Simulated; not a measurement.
**C₉H₁₆: a spread of methods and bases**

How do the results and run time of C₉H₁₆ respond when the settings are drawn wide?

Method: the settings change from run to run; program: unnamed code, Gaussian basis.

## Step 1: The geometry

An earlier PBE0-D4 in a triple-zeta def2 set relaxation fixed the geometry.

SMILES `CCC#CCCCCC`, 25 atoms, charge 0, spin multiplicity 1.

Atoms are counted from 1 here; the program's logs count them from 0.

Bond lengths: C1–C2 1.526 Å, C1–H10 1.092 Å, C1–H11 1.091 Å, C1–H12 1.091 Å, C2–C3 1.455 Å, C2–H13 1.095 Å, C2–H14 1.095 Å, C3–C4 1.203 Å, C4–C5 1.455 Å, C5–C6 1.530 Å, C5–H15 1.097 Å, C5–H16 1.095 Å, C6–C7 1.518 Å, C6–H17 1.096 Å, C6–H18 1.095 Å, C7–C8 1.519 Å, C7–H19 1.096 Å, C7–H20 1.098 Å and more. Angles: C2–C1–H10 110.6°, C2–C1–H11 110.8°, C2–C1–H12 110.8°, H10–C1–H11 108.4°, H10–C1–H12 108.4°, H11–C1–H12 107.9°, C1–C2–C3 112.8°, C1–C2–H13 109.7°, C1–C2–H14 109.7°, C3–C2–H13 109.2°, C3–C2–H14 109.1°, H13–C2–H14 106.1°, C2–C3–C4 178.6°, C3–C4–C5 178.8°, C4–C5–C6 113.1°, C4–C5–H15 109.2°, C4–C5–H16 109.1°, C6–C5–H15 109.4° and more.

Geometry (Å):

```xyz
25
charge 0, multiplicity 1
C    -1.70350   -1.74943   -2.57317
C    -0.33163   -1.48647   -3.18869
C     0.55605   -0.75918   -2.29480
C     1.27106   -0.16115   -1.53402
C     2.11067    0.57650   -0.60250
C     1.30912    1.35618    0.44167
C     0.47075    0.46920    1.34399
C    -0.34034    1.24944    2.36466
C    -1.17616    0.35564    3.26422
H    -2.34015   -2.29609   -3.27223
H    -1.61080   -2.33888   -1.65925
H    -2.19936   -0.81112   -2.31817
H    -0.44618   -0.92256   -4.12078
H     0.13768   -2.43685   -3.46526
H     2.78607   -0.12255   -0.09495
H     2.74962    1.26588   -1.16450
H     2.00924    1.94230    1.04727
H     0.66100    2.07398   -0.07230
H    -0.20206   -0.13643    0.72640
H     1.12576   -0.24074    1.86552
H     0.33486    1.85948    2.97645
H    -0.99302    1.95659    1.83951
H    -0.54468   -0.33982    3.82447
H    -1.88153   -0.24100    2.67891
H    -1.75250    0.93711    3.98752
```

## Step 2: wB97X-V/def2-TZVP

in.yaml reads:

```yaml
crystal:
  periodic: [false, false, false]
  atoms:
    - {symbol: C, position_ang: [-1.703500, -1.749434, -2.573168]}
    - {symbol: C, position_ang: [-0.331626, -1.486474, -3.188686]}
    - {symbol: C, position_ang: [0.556048, -0.759183, -2.294798]}
    - {symbol: C, position_ang: [1.271056, -0.161153, -1.534020]}
    - {symbol: C, position_ang: [2.110669, 0.576502, -0.602497]}
    - {symbol: C, position_ang: [1.309123, 1.356185, 0.441675]}
    - {symbol: C, position_ang: [0.470745, 0.469198, 1.343988]}
    - {symbol: C, position_ang: [-0.340338, 1.249439, 2.364660]}
    - {symbol: C, position_ang: [-1.176162, 0.355644, 3.264223]}
    - {symbol: H, position_ang: [-2.340152, -2.296094, -3.272226]}
    - {symbol: H, position_ang: [-1.610801, -2.338877, -1.659246]}
    - {symbol: H, position_ang: [-2.199356, -0.811122, -2.318170]}
    - {symbol: H, position_ang: [-0.446181, -0.922564, -4.120784]}
    - {symbol: H, position_ang: [0.137684, -2.436855, -3.465259]}
    - {symbol: H, position_ang: [2.786075, -0.122548, -0.094950]}
    - {symbol: H, position_ang: [2.749618, 1.265880, -1.164501]}
    - {symbol: H, position_ang: [2.009238, 1.942300, 1.047269]}
    - {symbol: H, position_ang: [0.661005, 2.073976, -0.072296]}
    - {symbol: H, position_ang: [-0.202062, -0.136431, 0.726402]}
    - {symbol: H, position_ang: [1.125765, -0.240740, 1.865522]}
    - {symbol: H, position_ang: [0.334858, 1.859480, 2.976448]}
    - {symbol: H, position_ang: [-0.993020, 1.956588, 1.839508]}
    - {symbol: H, position_ang: [-0.544684, -0.339821, 3.824471]}
    - {symbol: H, position_ang: [-1.881528, -0.241004, 2.678909]}
    - {symbol: H, position_ang: [-1.752497, 0.937110, 3.987523]}
basis:
  gaussian: {orbitals: def2-TZVP}
hamiltonian: {xc: {name: wB97X-V}}
```

The run is started by

```bash
dft run in.yaml --threads 4 --pin off --events-out ev --progress --plain --max-ram 66560MiB --backend cuda --devices 0, --max-vram 37GiB
```

The program printed:

```text
Functional definition: wB97X-V
  name "wB97X-V"
  cite "Mardirossian & Head-Gordon, Phys. Chem. Chem. Phys. 16, 9904 (2014) doi:10.1039/C3CP54374A"
  cite "Becke, J. Chem. Phys. 107, 8554 (1997) doi:10.1063/1.475007"
  cite "Vydrov & Van Voorhis, J. Chem. Phys. 133, 244103 (2010) doi:10.1063/1.3521275"
  parameter omega = 0.3/bohr
  parameter cx = 0.167
  parameter cx1 = 0.603
  parameter cx2 = 1.194
  parameter css0 = 0.556
  parameter css1 = -0.257
  parameter cos0 = 1.219
  parameter cos1 = -1.850
  parameter b = 6.0
  parameter c = 0.01
  exchange = spin_sum(e_x_unif_sr(omega)*poly(b97_u_x, 1 - cx, cx1, cx2)) + cx*exact_x_sr(omega) + exact_x_lr(omega)
  correlation = spin_sum(e_c_pw_same_spin*poly(b97_u_same, css0, css1))
      + integral(e_c_pw_opposite_spin*poly(b97_u_opposite, cos0, cos1)) + vv10(b, c)
2324 factors; their error is unknown
685 factors; integrals over basis functions are off by at most 8.7e-6 eV
mean field evaluation 1: about -9585.3310 eV, gradient 6.1e1 eV
mean field evaluation 2: about -9590.3778 eV, gradient 3.9e1 eV
mean field evaluation 4: about -9593.9182 eV, gradient 1.4e0 eV
mean field evaluation 8: about -9593.8779 eV, gradient 8.6e-1 eV
mean field evaluation 16: about -9593.8790 eV, gradient 1.3e-4 eV
mean field -9593.87898468 eV, -352.5685497224 hartree, gradient 4.6e-5 eV, S^2 0.000000; 0 other end points of the search recorded, 0 dependent functions left out
reference -9593.87898165 eV, -352.5685496110 hartree; 35, 35 occupied and 340, 340 virtual orbitals, 2324 factors
Total energy: -9593.87898165 eV, -352.5685496110 hartree
```

It took 4.6 s on 1 × H100 (card shared with other runs) with 4 threads of AMD EPYC 7R13, shared host.

## Step 3: CAM-B3LYP/aug-cc-pVDZ

Set apart from the defaults: a grid of angular degree 47, D3(BJ) with three-body dispersion, the search for lower states set to full.

in.yaml: that of step 2 with these lines changed.

```diff
@@ -29,3 +29,5 @@
 basis:
-  gaussian: {orbitals: def2-TZVP}
-hamiltonian: {xc: {name: wB97X-V}}
+  gaussian: {orbitals: aug-cc-pVDZ, final_grid: {core_spheres: 20, valence_spheres: 16, degree: 47}}
+hamiltonian: {xc: {name: CAM-B3LYP}, dispersion: d3bjatm}
+scf: {lower_state_search: full}
+output: {forces: true}
```

Same command.

The program printed (excerpt; [...] marks lines left out):

```text
Functional definition: CAM-B3LYP
  name "CAM-B3LYP"
  cite "Yanai, Tew & Handy, Chem. Phys. Lett. 393, 51 (2004) doi:10.1016/j.cplett.2004.06.011"
  cite "Iikura, Tsuneda, Yanai & Hirao, J. Chem. Phys. 115, 3540 (2001) doi:10.1063/1.1383587"
  cite "Becke, Phys. Rev. A 38, 3098 (1988) doi:10.1103/PhysRevA.38.3098"
  cite "Lee, Yang & Parr, Phys. Rev. B 37, 785 (1988) doi:10.1103/PhysRevB.37.785"
  cite "Vosko, Wilk & Nusair, Can. J. Phys. 58, 1200 (1980) doi:10.1139/p80-159"
[...]
  # Exact exchange under (alpha + beta erf(omega r))/r, Becke's under what is left of 1/r.
[...]
3118 factors; their error is unknown
1616 factors; integrals over basis functions are off by at most 2.6e-6 eV
[...]
mean field -9587.90852094 eV, -352.3491392266 hartree, gradient 5.3e-5 eV, S^2 0.000000; 0 other end points of the search recorded, 0 dependent functions left out
[...]
Atom 15 at     2.749618     1.265880    -1.164501 Å, force     0.063157     0.089050    -0.064465 eV/Å
Atom 16 at     2.009238     1.942300     1.047269 Å, force     0.096306     0.070576     0.085285 eV/Å
Atom 17 at     0.661005     2.073976    -0.072296 Å, force    -0.090887     0.088812    -0.068268 eV/Å
Atom 18 at    -0.202062    -0.136431     0.726402 Å, force    -0.087913    -0.062212    -0.066169 eV/Å
Atom 19 at     1.125765    -0.240740     1.865522 Å, force     0.093295    -0.081614     0.064332 eV/Å
Atom 20 at     0.334858     1.859480     2.976448 Å, force     0.093270     0.069501     0.082883 eV/Å
Atom 21 at    -0.993020     1.956588     1.839508 Å, force    -0.089931     0.082820    -0.073883 eV/Å
Atom 22 at    -0.544684    -0.339821     3.824471 Å, force     0.108486    -0.106002     0.089002 eV/Å
Atom 23 at    -1.881528    -0.241004     2.678909 Å, force    -0.112883    -0.089963    -0.100539 eV/Å
Atom 24 at    -1.752497     0.937110     3.987523 Å, force    -0.088674     0.102144     0.113076 eV/Å
Dipole moment:    -0.033624     0.006498     0.009684 e Å
```

It took 7 s on 1 × H100 (card shared with other runs) with 4 threads of AMD EPYC 7R13, shared host.

Largest force 0.262 eV/Å, dipole 0.17 D.

## Step 4: PBE0-DH/6-31G*

This run has high accuracy, the search for lower states set to full.

in.yaml: that of step 3 with these lines changed.

```diff
@@ -29,4 +29,5 @@
 basis:
-  gaussian: {orbitals: aug-cc-pVDZ, final_grid: {core_spheres: 20, valence_spheres: 16, degree: 47}}
-hamiltonian: {xc: {name: CAM-B3LYP}, dispersion: d3bjatm}
+  gaussian: {orbitals: "6-31G*"}
+hamiltonian: {xc: {name: PBE0-DH}}
+accuracy: high
 scf: {lower_state_search: full}
```

The run is started by

```bash
dft run in.yaml --threads 4 --pin off --events-out ev --progress --plain --max-ram 66560MiB --backend cpu
```

The program printed (excerpt; [...] marks lines left out):

```text
Functional definition: PBE0-DH
  name "PBE0-DH"
  cite "Brémond & Adamo, J. Chem. Phys. 135, 024106 (2011) doi:10.1063/1.3604569"
  cite "Perdew, Burke & Ernzerhof, Phys. Rev. Lett. 77, 3865 (1996) doi:10.1103/PhysRevLett.77.3865"
[...]
4168 factors; integrals over basis functions are off by at most 3.8e-8 eV
[...]
mean field -9575.53426488 eV, -351.8943937042 hartree, gradient 6.0e-8 eV, S^2 0.000000; 0 other end points of the search recorded, 0 dependent functions left out
9 core orbitals not correlated: weight in the atoms' cores, before any rotation towards them, 1.000 or more for the frozen orbitals, at most 0.000 for the correlated occupied ones
reference -9575.53426667 eV, -351.8943937700 hartree; 26, 26 occupied and 132, 132 virtual orbitals, 4168 factors
second order -39.28511048 eV of doubles, -0.00000000 eV of singles
[...]
Atom 15 at     2.749618     1.265880    -1.164501 Å, force    -0.013258    -0.015202     0.037423 eV/Å
Atom 16 at     2.009238     1.942300     1.047269 Å, force    -0.022553    -0.019491    -0.020008 eV/Å
Atom 17 at     0.661005     2.073976    -0.072296 Å, force     0.029853    -0.028218     0.018103 eV/Å
Atom 18 at    -0.202062    -0.136431     0.726402 Å, force     0.025730     0.030594     0.021384 eV/Å
Atom 19 at     1.125765    -0.240740     1.865522 Å, force    -0.023985     0.034958    -0.019361 eV/Å
Atom 20 at     0.334858     1.859480     2.976448 Å, force    -0.030101    -0.031986    -0.020972 eV/Å
Atom 21 at    -0.993020     1.956588     1.839508 Å, force     0.021119    -0.033591     0.026377 eV/Å
Atom 22 at    -0.544684    -0.339821     3.824471 Å, force    -0.022822     0.033166    -0.024055 eV/Å
Atom 23 at    -1.881528    -0.241004     2.678909 Å, force     0.029693     0.029129     0.021561 eV/Å
Atom 24 at    -1.752497     0.937110     3.987523 Å, force     0.022260    -0.014217    -0.027823 eV/Å
Dipole moment:    -0.035491     0.004190     0.007271 e Å
```

Run time: 37 s. Hardware: 4 threads of AMD EPYC 7R13, shared host.

Largest force 0.368 eV/Å, dipole 0.18 D.

## Step 5: revPBE0/def2-mTZVPP

This run has D4 dispersion.

in.yaml: that of step 4 with these lines changed.

```diff
@@ -29,6 +29,4 @@
 basis:
-  gaussian: {orbitals: "6-31G*"}
-hamiltonian: {xc: {name: PBE0-DH}}
-accuracy: high
-scf: {lower_state_search: full}
+  gaussian: {orbitals: def2-mTZVPP}
+hamiltonian: {xc: {name: revPBE0}, dispersion: d4}
 output: {forces: true}
```

Launched as before.

The program printed (excerpt; [...] marks lines left out):

```text
Functional definition: revPBE0
  name "revPBE0"
  cite "Zhang & Yang, Phys. Rev. Lett. 80, 890 (1998) doi:10.1103/PhysRevLett.80.890"
  cite "Adamo & Barone, J. Chem. Phys. 110, 6158 (1999) doi:10.1063/1.478522"
  cite "Perdew, Burke & Ernzerhof, Phys. Rev. Lett. 77, 3865 (1996) doi:10.1103/PhysRevLett.77.3865"
[...]
2352 factors; integrals over basis functions are off by at most 1.1e-3 eV
[...]
mean field -9592.07038622 eV, -352.5020849548 hartree, gradient 1.1e-5 eV, S^2 0.000000; 0 other end points of the search recorded, 0 dependent functions left out
[...]
reference -9592.07043660 eV, -352.5020868063 hartree; 35, 35 occupied and 216, 216 virtual orbitals, 2352 factors
Total energy: -9593.23399396 eV, -352.5448467506 hartree
Atom 0 at    -1.703500    -1.749434    -2.573168 Å, force    -0.100344    -0.011231     0.064173 eV/Å
[...]
Atom 15 at     2.749618     1.265880    -1.164501 Å, force     0.017016     0.019460    -0.016150 eV/Å
Atom 16 at     2.009238     1.942300     1.047269 Å, force     0.018130     0.013689     0.008836 eV/Å
Atom 17 at     0.661005     2.073976    -0.072296 Å, force    -0.004800     0.018597    -0.008476 eV/Å
Atom 18 at    -0.202062    -0.136431     0.726402 Å, force    -0.009915    -0.008913    -0.006412 eV/Å
Atom 19 at     1.125765    -0.240740     1.865522 Å, force     0.005769    -0.010545    -0.000874 eV/Å
Atom 20 at     0.334858     1.859480     2.976448 Å, force     0.008631     0.014472     0.015482 eV/Å
Atom 21 at    -0.993020     1.956588     1.839508 Å, force    -0.014083     0.016906    -0.004355 eV/Å
Atom 22 at    -0.544684    -0.339821     3.824471 Å, force     0.014503    -0.019095     0.017183 eV/Å
Atom 23 at    -1.881528    -0.241004     2.678909 Å, force    -0.021185    -0.017058    -0.012842 eV/Å
Atom 24 at    -1.752497     0.937110     3.987523 Å, force    -0.018817     0.020393     0.023772 eV/Å
Dipole moment:    -0.040376     0.009079     0.021725 e Å
```

Wall time 7 s (4 threads of AMD EPYC 7R13, shared host).

Largest force 0.195 eV/Å, dipole 0.22 D.

(Continued in part 2 of 2.)
